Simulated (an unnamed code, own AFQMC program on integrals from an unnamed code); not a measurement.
# GeH₄+ (doublet): AFQMC on the coupled-cluster ladder at scale of all distances = 2.360, 6-31G

How near does AFQMC come to the top of the ladder for GeH₄+ (doublet)?

The runs use the unnamed code, Gaussian basis, and an in-house AFQMC program on its integrals; all values are calculated; 6-31G, frozen cores.

Plan: Full CI; PBE (unrestricted); r2SCAN (unrestricted); PBE0 (unrestricted); CCSD(T) on ROHF; B3LYP (unrestricted); Full CI; wB97M-V (unrestricted); B2PLYP (unrestricted); Full CI (quartet); CCSDT(Q) on ROHF; Phaseless AFQMC, CISD trial on ROHF; Phaseless AFQMC, single-determinant trial on ROHF; CCSD(T) on UHF; Full CI in the symmetry of the determinant; Full CI; CCSDT(Q) on UHF; CCSDTQ on UHF; Phaseless AFQMC, CISD trial on UHF; Phaseless AFQMC, single-determinant trial on UHF.

8 further runs of the same task are left out: 1 for a known fault of the program, 7 that didn't finish.

## 1. The system

The geometry derives from a PBE0/def2-TZVP stationary point (not a proven minimum). All distances are scaled together. No spin-orbit coupling is included. The filled d shell of Ge may be among the frozen orbitals whatever the setting's name suggests; the logs give the count.

5 atoms, charge 1, spin multiplicity 2.

Atoms are counted from 1 here; the program's logs count them from 0.

No contacts short enough for the rule that draws bonds.

## 2. Full CI

in.yaml

```yaml
crystal:
  periodic: [false, false, false]
  atoms:
    - {symbol: Ge, position_ang: [0.000000, 0.000000, 0.000000]}
    - {symbol: H, position_ang: [1.324676, 2.440064, 2.436915]}
    - {symbol: H, position_ang: [-1.344876, -2.430068, 2.435838]}
    - {symbol: H, position_ang: [-1.319768, 2.432729, -2.446890]}
    - {symbol: H, position_ang: [1.339968, -2.442725, -2.425863]}
basis:
  gaussian: {orbitals: 6-31G}
total_charge: 1
magnetization: {spin_polarized: false, initial_magnetization: 1}
correlation: {method: fci, electrons: outside_noble_gas}
```

The run is started by

```bash
$ dft run in.yaml --threads 1 --pin off --events-out ev --progress --plain --max-ram 16896MiB --backend cuda --devices 0, --max-vram 18GiB
```

Output, cut to the lines that bear on the results:

```text
Functional definition: HF
  name "HF"
  cite "Fock, Z. Phys. 61, 126 (1930) doi:10.1007/BF01340294"
  parent pbe
[...]
588 factors; integrals over basis functions are off by at most 3.6e-8 eV
[...]
mean field -56501.09818010 eV, -2076.3770602989 hartree, gradient 2.6e-6 eV, S^2 0.750000; 17 other end points of the search recorded, 0 dependent functions left out
[...]
determinant -56499.28594798 eV, -2076.3104619966 hartree, with singles and doubles -56508.17589594 eV, -2076.6371615586 hartree
determinant -56498.88269378 eV, -2076.2956426783 hartree, with singles and doubles -56507.16664261 eV, -2076.6000721827 hartree
determinant -56498.64491370 eV, -2076.2869044216 hartree, with singles and doubles -56508.27755896 eV, -2076.6408976056 hartree
determinant -56499.28594798 eV, -2076.3104619966 hartree, with singles and doubles -56511.07633412 eV, -2076.7437506957 hartree
determinant -56498.64491370 eV, -2076.2869044216 hartree, with singles and doubles -56511.10173369 eV, -2076.7446841125 hartree
unrestricted determinant -56505.91637096 eV, -2076.5541255470 hartree, S^2 3.6931
14 core orbitals not correlated: weight in the atoms' cores, before any rotation towards them, 1.000 or more for the frozen orbitals, at most 0.000 for the correlated occupied ones
reference -56499.28594798 eV, -2076.3104619966 hartree; 4, 3 occupied and 19, 20 virtual orbitals, 588 factors
state -56511.17469428 eV, -2076.7473653647 hartree
14 core orbitals not correlated: weight in the atoms' cores, before any rotation towards them, 1.000 or more for the frozen orbitals, at most 0.000 for the correlated occupied ones
state -56511.17438216 eV, -2076.7473538946 hartree
Total energy: -56511.17469428 eV, -2076.7473653647 hartree
```

Wall time 68 s (1 × NVIDIA H100 80GB HBM3 with 1 thread of AMD EPYC 7R13 (Zen 3), shared host); peak host memory 1.5 GiB.

From the report: 3,921,185 determinants, symmetry A1.

## 3. PBE (unrestricted)

Changes to in.yaml since step 2:

```diff
@@ -11,3 +11,4 @@
 total_charge: 1
-magnetization: {spin_polarized: false, initial_magnetization: 1}
-correlation: {method: fci, electrons: outside_noble_gas}
+magnetization: {spin_polarized: true, initial_magnetization: 1}
+hamiltonian: {xc: {name: PBE}}
+output: {orbitals: {seedname: orbitals}}
```

The run is started by

```bash
$ dft run in.yaml --threads 1 --pin off --events-out ev --progress --plain --max-ram 5632MiB --backend cpu
```

Output, cut to the lines that bear on the results:

```text
Functional definition: PBE
  name "PBE"
  cite "Perdew, Burke & Ernzerhof, Phys. Rev. Lett. 77, 3865 (1996) doi:10.1103/PhysRevLett.77.3865"
  parent pbe
[...]
386 factors; integrals over basis functions are off by at most 5.6e-4 eV
[...]
mean field -56544.45672824 eV, -2077.9704575534 hartree, gradient 1.2e-6 eV, S^2 2.703115; 23 other end points of the search recorded, 0 dependent functions left out
reference -56544.45678222 eV, -2077.9704595373 hartree; 18, 17 occupied and 19, 20 virtual orbitals, 386 factors
Total energy: -56544.45678222 eV, -2077.9704595373 hartree
```

Run time: 13 s. Hardware: 1 thread of AMD EPYC 7R13 (Zen 3), shared host; peak memory 1.5 GiB.

From the report: ⟨S²⟩ of the determinant 2.703 (pure doublet: 0.75). The determinant is far from a pure spin state, so its energy mixes those of several spin states (harmless only where they are near-degenerate, as at dissociation).

## 4. r2SCAN (unrestricted)

Changes to in.yaml since step 3:

```diff
@@ -12,3 +12,2 @@
 magnetization: {spin_polarized: true, initial_magnetization: 1}
-hamiltonian: {xc: {name: PBE}}
-output: {orbitals: {seedname: orbitals}}
+hamiltonian: {xc: {name: r2SCAN}}
```

The command is unchanged.

Output, cut to the lines that bear on the results:

```text
Functional definition: r2SCAN
  name "r2SCAN"
  cite "Furness, Kaplan, Ning, Perdew & Sun, J. Phys. Chem. Lett. 11, 8208 (2020) doi:10.1021/acs.jpclett.0c02405"
  cite "Furness, Kaplan, Ning, Perdew & Sun, J. Phys. Chem. Lett. 11, 9248 (2020) doi:10.1021/acs.jpclett.0c03077"
  parent r2scan
[...]
386 factors; integrals over basis functions are off by at most 5.6e-4 eV
[...]
mean field -56552.29596135 eV, -2078.2585440567 hartree, gradient 2.2e-6 eV, S^2 2.664142; 21 other end points of the search recorded, 0 dependent functions left out
reference -56552.29597713 eV, -2078.2585446364 hartree; 18, 17 occupied and 19, 20 virtual orbitals, 386 factors
Total energy: -56552.29597713 eV, -2078.2585446364 hartree
```

It took 20 s on 1 thread of AMD EPYC 7R13 (Zen 3), shared host; peak memory 1.5 GiB.

From the report: ⟨S²⟩ of the determinant 2.664 (pure doublet: 0.75). The determinant is far from a pure spin state, so its energy mixes those of several spin states (harmless only where they are near-degenerate, as at dissociation).

## 5. PBE0 (unrestricted)

Changes to in.yaml since step 4:

```diff
@@ -12,2 +12,3 @@
 magnetization: {spin_polarized: true, initial_magnetization: 1}
-hamiltonian: {xc: {name: r2SCAN}}
+hamiltonian: {xc: {name: PBE0}}
+output: {orbitals: {seedname: orbitals}}
```

Launched as before.

Output, cut to the lines that bear on the results:

```text
Functional definition: PBE0
  name "PBE0"
  cite "Adamo & Barone, J. Chem. Phys. 110, 6158 (1999) doi:10.1063/1.478522"
  cite "Perdew, Burke & Ernzerhof, Phys. Rev. Lett. 77, 3865 (1996) doi:10.1103/PhysRevLett.77.3865"
  parent pbe
[...]
386 factors; integrals over basis functions are off by at most 5.6e-4 eV
[...]
mean field -56546.06506445 eV, -2078.0295628190 hartree, gradient 2.5e-6 eV, S^2 2.722573; 12 other end points of the search recorded, 0 dependent functions left out
reference -56546.06510534 eV, -2078.0295643219 hartree; 18, 17 occupied and 19, 20 virtual orbitals, 386 factors
Total energy: -56546.06510534 eV, -2078.0295643219 hartree
```

Run time: 11 s. Hardware: 1 thread of AMD EPYC 7R13 (Zen 3), shared host; peak memory 1.5 GiB.

From the report: ⟨S²⟩ of the determinant 2.723 (pure doublet: 0.75). The determinant is far from a pure spin state, so its energy mixes those of several spin states (harmless only where they are near-degenerate, as at dissociation).

## 6. CCSD(T) on ROHF

Changes to in.yaml since step 5:

```diff
@@ -11,4 +11,3 @@
 total_charge: 1
-magnetization: {spin_polarized: true, initial_magnetization: 1}
-hamiltonian: {xc: {name: PBE0}}
-output: {orbitals: {seedname: orbitals}}
+magnetization: {spin_polarized: false, initial_magnetization: 1}
+correlation: {method: ccsd_t, electrons: outside_noble_gas, hamiltonian_folder: ham}
```

The run is started by

```bash
$ dft run in.yaml --threads 1 --pin off --events-out ev --progress --plain --max-ram 16896MiB --backend cuda --devices 0, --max-vram 18GiB
```

Output, cut to the lines that bear on the results:

```text
Functional definition: HF
  name "HF"
  cite "Fock, Z. Phys. 61, 126 (1930) doi:10.1007/BF01340294"
  parent pbe
[...]
386 factors; integrals over basis functions are off by at most 5.6e-4 eV
[...]
mean field -56501.09813716 eV, -2076.3770587208 hartree, gradient 9.7e-6 eV, S^2 0.750000; 30 other end points of the search recorded, 0 dependent functions left out
[...]
determinant -56501.09813716 eV, -2076.3770587208 hartree, with singles and doubles -56508.55412370 eV, -2076.6510611723 hartree
determinant -56500.97285094 eV, -2076.3724545371 hartree, with singles and doubles -56508.63409317 eV, -2076.6539999961 hartree
determinant -56500.14841143 eV, -2076.3421569439 hartree, with singles and doubles -56508.35939228 eV, -2076.6439049247 hartree
determinant -56499.49769427 eV, -2076.3182435293 hartree, with singles and doubles -56508.63146294 eV, -2076.6539033369 hartree
[...]
determinant -56498.89943645 eV, -2076.2962579599 hartree, with singles and doubles -56516.25861300 eV, -2076.9341959319 hartree
determinant -56498.88263037 eV, -2076.2956403478 hartree, with singles and doubles -56507.55598279 eV, -2076.6143801703 hartree
unrestricted determinant -56510.30390912 eV, -2076.7153646005 hartree, S^2 2.7282
14 core orbitals not correlated: weight in the atoms' cores, before any rotation towards them, 1.000 or more for the frozen orbitals, at most 0.000 for the correlated occupied ones
reference -56501.09813716 eV, -2076.3770587208 hartree; 4, 3 occupied and 19, 20 virtual orbitals, 386 factors
second order -6.08179561 eV of doubles, -0.00007338 eV of singles
cycle   1  -4.83273153 eV  change    -1.8e0 eV  update   2.6e-1
[...]
cycle  64  -11.66320669 eV  change    4.9e-7 eV  update   6.1e-7
perturbative correction -5.48935879 eV, -0.2017302146 hartree
WARN: the results are in doubt because among natural orbitals full CI differs from the method by +6.574 eV
Total energy: -56518.25070264 eV, -2077.0074038756 hartree
In doubt: among natural orbitals full CI differs from the method by +6.574 eV
```

Run time: 50 s. Hardware: 1 × NVIDIA H100 80GB HBM3 with 1 thread of AMD EPYC 7R13 (Zen 3), shared host; peak host memory 1.5 GiB.

From the report: correlation -17.1526 eV; T1 0.259; largest double amplitude 1.44. The program marks this result as in doubt; its last lines say why.

This run also writes the integrals to the folder ham.

## 7. B3LYP (unrestricted)

Changes to in.yaml since step 6:

```diff
@@ -11,3 +11,3 @@
 total_charge: 1
-magnetization: {spin_polarized: false, initial_magnetization: 1}
-correlation: {method: ccsd_t, electrons: outside_noble_gas, hamiltonian_folder: ham}
+magnetization: {spin_polarized: true, initial_magnetization: 1}
+hamiltonian: {xc: {name: B3LYP}}
```

The run is started by

```bash
$ dft run in.yaml --threads 1 --pin off --events-out ev --progress --plain --max-ram 5632MiB --backend cpu
```

Output, cut to the lines that bear on the results:

```text
Functional definition: B3LYP
  name "B3LYP"
  cite "Stephens, Devlin, Chabalowski & Frisch, J. Phys. Chem. 98, 11623 (1994) doi:10.1021/j100096a001"
  cite "Becke, Phys. Rev. A 38, 3098 (1988) doi:10.1103/PhysRevA.38.3098"
  cite "Lee, Yang & Parr, Phys. Rev. B 37, 785 (1988) doi:10.1103/PhysRevB.37.785"
  cite "Vosko, Wilk & Nusair, Can. J. Phys. 58, 1200 (1980) doi:10.1139/p80-159"
[...]
386 factors; integrals over basis functions are off by at most 5.6e-4 eV
[...]
mean field -56554.64907684 eV, -2078.3450194559 hartree, gradient 4.6e-6 eV, S^2 2.662833; 23 other end points of the search recorded, 0 dependent functions left out
reference -56554.64943069 eV, -2078.3450324597 hartree; 18, 17 occupied and 19, 20 virtual orbitals, 386 factors
Total energy: -56554.64943069 eV, -2078.3450324597 hartree
```

Run time: 13 s. Hardware: 1 thread of AMD EPYC 7R13 (Zen 3), shared host; peak memory 1.5 GiB.

From the report: ⟨S²⟩ of the determinant 2.663 (pure doublet: 0.75). The determinant is far from a pure spin state, so its energy mixes those of several spin states (harmless only where they are near-degenerate, as at dissociation).

## 8. Full CI

in.yaml

```yaml
hamiltonian:
  integrals:
    folder: ../ham
correlation: {method: fci}
```

The run is started by

```bash
$ dft run in.yaml --threads 1 --pin off --events-out ev --progress --plain --max-ram 16896MiB --backend cuda --devices 0, --max-vram 18GiB
```

Output:

```text
Functional definition: HF
  name "HF"
  cite "Fock, Z. Phys. 61, 126 (1930) doi:10.1007/BF01340294"
  parent pbe
  exchange = exact_x
  correlation = 0
reference -56501.09813716 eV, -2076.3770587208 hartree; 4, 3 occupied and 19, 20 virtual orbitals, 386 factors
state -56511.17482009 eV, -2076.7473699883 hartree
Total energy: -56511.17482009 eV, -2076.7473699883 hartree
```

Run time: 69 s. Hardware: 1 × NVIDIA H100 80GB HBM3 with 1 thread of AMD EPYC 7R13 (Zen 3), shared host; peak host memory 1.5 GiB.

From the report: 15,682,205 determinants.

## 9. wB97M-V (unrestricted)

in.yaml

```yaml
crystal:
  periodic: [false, false, false]
  atoms:
    - {symbol: Ge, position_ang: [0.000000, 0.000000, 0.000000]}
    - {symbol: H, position_ang: [1.324676, 2.440064, 2.436915]}
    - {symbol: H, position_ang: [-1.344876, -2.430068, 2.435838]}
    - {symbol: H, position_ang: [-1.319768, 2.432729, -2.446890]}
    - {symbol: H, position_ang: [1.339968, -2.442725, -2.425863]}
basis:
  gaussian: {orbitals: 6-31G}
total_charge: 1
magnetization: {spin_polarized: true, initial_magnetization: 1}
hamiltonian: {xc: {name: wB97M-V}}
output: {orbitals: {seedname: orbitals}}
```

The run is started by

```bash
$ dft run in.yaml --threads 1 --pin off --events-out ev --progress --plain --max-ram 5632MiB --backend cpu
```

Output, cut to the lines that bear on the results:

```text
Functional definition: wB97M-V
  name "wB97M-V"
  cite "Mardirossian & Head-Gordon, J. Chem. Phys. 144, 214110 (2016) doi:10.1063/1.4952647"
  cite "Becke, J. Chem. Phys. 107, 8554 (1997) doi:10.1063/1.475007"
  cite "Vydrov & Van Voorhis, J. Chem. Phys. 133, 244103 (2010) doi:10.1063/1.3521275"
  # Of w^i u^j: cxij and so on, Table III.
[...]
  gx(w, u) = 1 - cx + cx01*u + cx10*w
  gss(w, u) = css00 + css04*u^4 + css10*w + css20*w^2 + css43*w^4*u^3
  gos(w, u) = cos00 + cos10*w + (cos20 + cos21*u)*w^2 + (cos60 + cos61*u)*w^6
[...]
      + integral(e_c_pw_mod_opposite_spin*gos(b97_w_opposite, b97_u_opposite)) + vv10(b, c)
386 factors; integrals over basis functions are off by at most 5.6e-4 eV
114 factors; integrals over basis functions are off by at most 5.1e-5 eV
[...]
mean field -56549.46768312 eV, -2078.1546067489 hartree, gradient 8.3e-6 eV, S^2 2.727516; 11 other end points of the search recorded, 0 dependent functions left out
reference -56549.46772800 eV, -2078.1546083982 hartree; 18, 17 occupied and 19, 20 virtual orbitals, 386 factors
Total energy: -56549.46772800 eV, -2078.1546083982 hartree
```

Run time: 68 s. Hardware: 1 thread of AMD EPYC 7R13 (Zen 3), shared host; peak memory 1.5 GiB.

From the report: ⟨S²⟩ of the determinant 2.728 (pure doublet: 0.75). The determinant is far from a pure spin state, so its energy mixes those of several spin states (harmless only where they are near-degenerate, as at dissociation).

## 10. B2PLYP (unrestricted)

Changes to in.yaml since step 9:

```diff
@@ -12,3 +12,3 @@
 magnetization: {spin_polarized: true, initial_magnetization: 1}
-hamiltonian: {xc: {name: wB97M-V}}
-output: {orbitals: {seedname: orbitals}}
+hamiltonian: {xc: {name: B2PLYP}}
+correlation: {electrons: outside_noble_gas}
```

The command is unchanged.

Output, cut to the lines that bear on the results:

```text
Functional definition: B2PLYP
  name "B2PLYP"
  cite "Grimme, J. Chem. Phys. 124, 034108 (2006) doi:10.1063/1.2148954"
  cite "Becke, Phys. Rev. A 38, 3098 (1988) doi:10.1103/PhysRevA.38.3098"
  cite "Lee, Yang & Parr, Phys. Rev. B 37, 785 (1988) doi:10.1103/PhysRevB.37.785"
[...]
386 factors; integrals over basis functions are off by at most 5.6e-4 eV
[...]
mean field -56541.66850667 eV, -2077.8679923007 hartree, gradient 8.1e-6 eV, S^2 2.706930; 16 other end points of the search recorded, 0 dependent functions left out
14 core orbitals not correlated: weight in the atoms' cores, before any rotation towards them, 1.000 or more for the frozen orbitals, at most 0.000 for the correlated occupied ones
reference -56541.66873471 eV, -2077.8680006809 hartree; 4, 3 occupied and 19, 20 virtual orbitals, 386 factors
second order -0.67694270 eV of doubles, -0.00000000 eV of singles
Total energy: -56541.85150924 eV, -2077.8747175210 hartree
```

Wall time 13 s (1 thread of AMD EPYC 7R13 (Zen 3), shared host); peak memory 1.5 GiB.

From the report: ⟨S²⟩ of the determinant 2.707 (pure doublet: 0.75). The determinant is far from a pure spin state, so its energy mixes those of several spin states (harmless only where they are near-degenerate, as at dissociation).

## 11. Full CI (quartet)

Changes to in.yaml since step 10:

```diff
@@ -11,4 +11,3 @@
 total_charge: 1
-magnetization: {spin_polarized: true, initial_magnetization: 1}
-hamiltonian: {xc: {name: B2PLYP}}
-correlation: {electrons: outside_noble_gas}
+magnetization: {spin_polarized: false, initial_magnetization: 3}
+correlation: {method: fci, electrons: outside_noble_gas}
```

The run is started by

```bash
$ dft run in.yaml --threads 1 --pin off --events-out ev --progress --plain --max-ram 16896MiB --backend cuda --devices 0, --max-vram 18GiB
```

Output, cut to the lines that bear on the results:

```text
Functional definition: HF
  name "HF"
  cite "Fock, Z. Phys. 61, 126 (1930) doi:10.1007/BF01340294"
  parent pbe
[...]
588 factors; integrals over basis functions are off by at most 3.6e-8 eV
[...]
mean field -56506.95542929 eV, -2076.5923102362 hartree, gradient 2.2e-6 eV, S^2 3.750000; 9 other end points of the search recorded, 0 dependent functions left out
[...]
determinant -56505.46526601 eV, -2076.5375477460 hartree, with singles and doubles -56510.60786361 eV, -2076.7265347220 hartree
determinant -56504.01091424 eV, -2076.4841013041 hartree, with singles and doubles -56509.29191531 eV, -2076.6781745140 hartree
determinant -56505.46526601 eV, -2076.5375477460 hartree, with singles and doubles -56511.10956575 eV, -2076.7449719354 hartree
unrestricted determinant -56510.29753185 eV, -2076.7151302402 hartree, S^2 4.7282
14 core orbitals not correlated: weight in the atoms' cores, before any rotation towards them, 1.000 or more for the frozen orbitals, at most 0.000 for the correlated occupied ones
reference -56505.46526601 eV, -2076.5375477460 hartree; 5, 2 occupied and 18, 21 virtual orbitals, 588 factors
state -56511.16549002 eV, -2076.7470271147 hartree
Total energy: -56511.16549002 eV, -2076.7470271147 hartree
```

Run time: 25 s. Hardware: 1 × NVIDIA H100 80GB HBM3 with 1 thread of AMD EPYC 7R13 (Zen 3), shared host; peak host memory 1.5 GiB.

From the report: 2,128,518 determinants, symmetry B2.

## 12. CCSDT(Q) on ROHF

Changes to in.yaml since step 11:

```diff
@@ -11,3 +11,3 @@
 total_charge: 1
-magnetization: {spin_polarized: false, initial_magnetization: 3}
-correlation: {method: fci, electrons: outside_noble_gas}
+magnetization: {spin_polarized: false, initial_magnetization: 1}
+correlation: {method: ccsdt_q, electrons: outside_noble_gas}
```

Launched as before.

Output, cut to the lines that bear on the results:

```text
Functional definition: HF
  name "HF"
  cite "Fock, Z. Phys. 61, 126 (1930) doi:10.1007/BF01340294"
  parent pbe
[...]
588 factors; integrals over basis functions are off by at most 3.6e-8 eV
[...]
mean field -56501.09818010 eV, -2076.3770602989 hartree, gradient 1.0e-6 eV, S^2 0.750000; 30 other end points of the search recorded, 0 dependent functions left out
[...]
determinant -56501.09818010 eV, -2076.3770602989 hartree, with singles and doubles -56508.55430243 eV, -2076.6510677403 hartree
determinant -56500.97291113 eV, -2076.3724567490 hartree, with singles and doubles -56508.63449665 eV, -2076.6540148238 hartree
determinant -56500.14848185 eV, -2076.3421595319 hartree, with singles and doubles -56508.35964944 eV, -2076.6439143752 hartree
determinant -56499.44844124 eV, -2076.3164335138 hartree, with singles and doubles -56508.77776353 eV, -2076.6592797844 hartree
determinant -56499.28594832 eV, -2076.3104620091 hartree, with singles and doubles -56508.17590275 eV, -2076.6371618086 hartree
[...]
unrestricted determinant -56510.30409294 eV, -2076.7153713558 hartree, S^2 2.7282
14 core orbitals not correlated: weight in the atoms' cores, before any rotation towards them, 1.000 or more for the frozen orbitals, at most 0.000 for the correlated occupied ones
reference -56500.97291113 eV, -2076.3724567490 hartree; 4, 3 occupied and 19, 20 virtual orbitals, 588 factors
second order -6.16152526 eV of doubles, -0.00017316 eV of singles
cycle   1  -4.73388290 eV  change    -1.8e0 eV  update   2.7e-1
[...]
the amplitudes didn't converge, or were refused; trying again from the screening CCSD amplitudes
[...]
cycle  38  -11.95546863 eV  change    1.4e-7 eV  update   1.4e-7
perturbative correction 8.35140164 eV, 0.3069083493 hartree
WARN: the results are in doubt because among natural orbitals full CI differs from the method by -6.547 eV
WARN: the method's energy lies above the unrestricted determinant's, so it is not that of the lowest state
WARN: the results are in doubt because a second pair is broken (1.96)
Total energy: -56504.57697812 eV, -2076.5049037679 hartree
In doubt: a second pair is broken (1.96)
In doubt: among natural orbitals full CI differs from the method by -6.547 eV
```

Wall time 90 s (1 × NVIDIA H100 80GB HBM3 with 1 thread of AMD EPYC 7R13 (Zen 3), shared host); peak host memory 1.5 GiB.

From the report: correlation -3.6041 eV; T1 0.231; largest double amplitude 1.33. Mind the lines of doubt at the end of the log.

(Continued in part 2 of 2.)
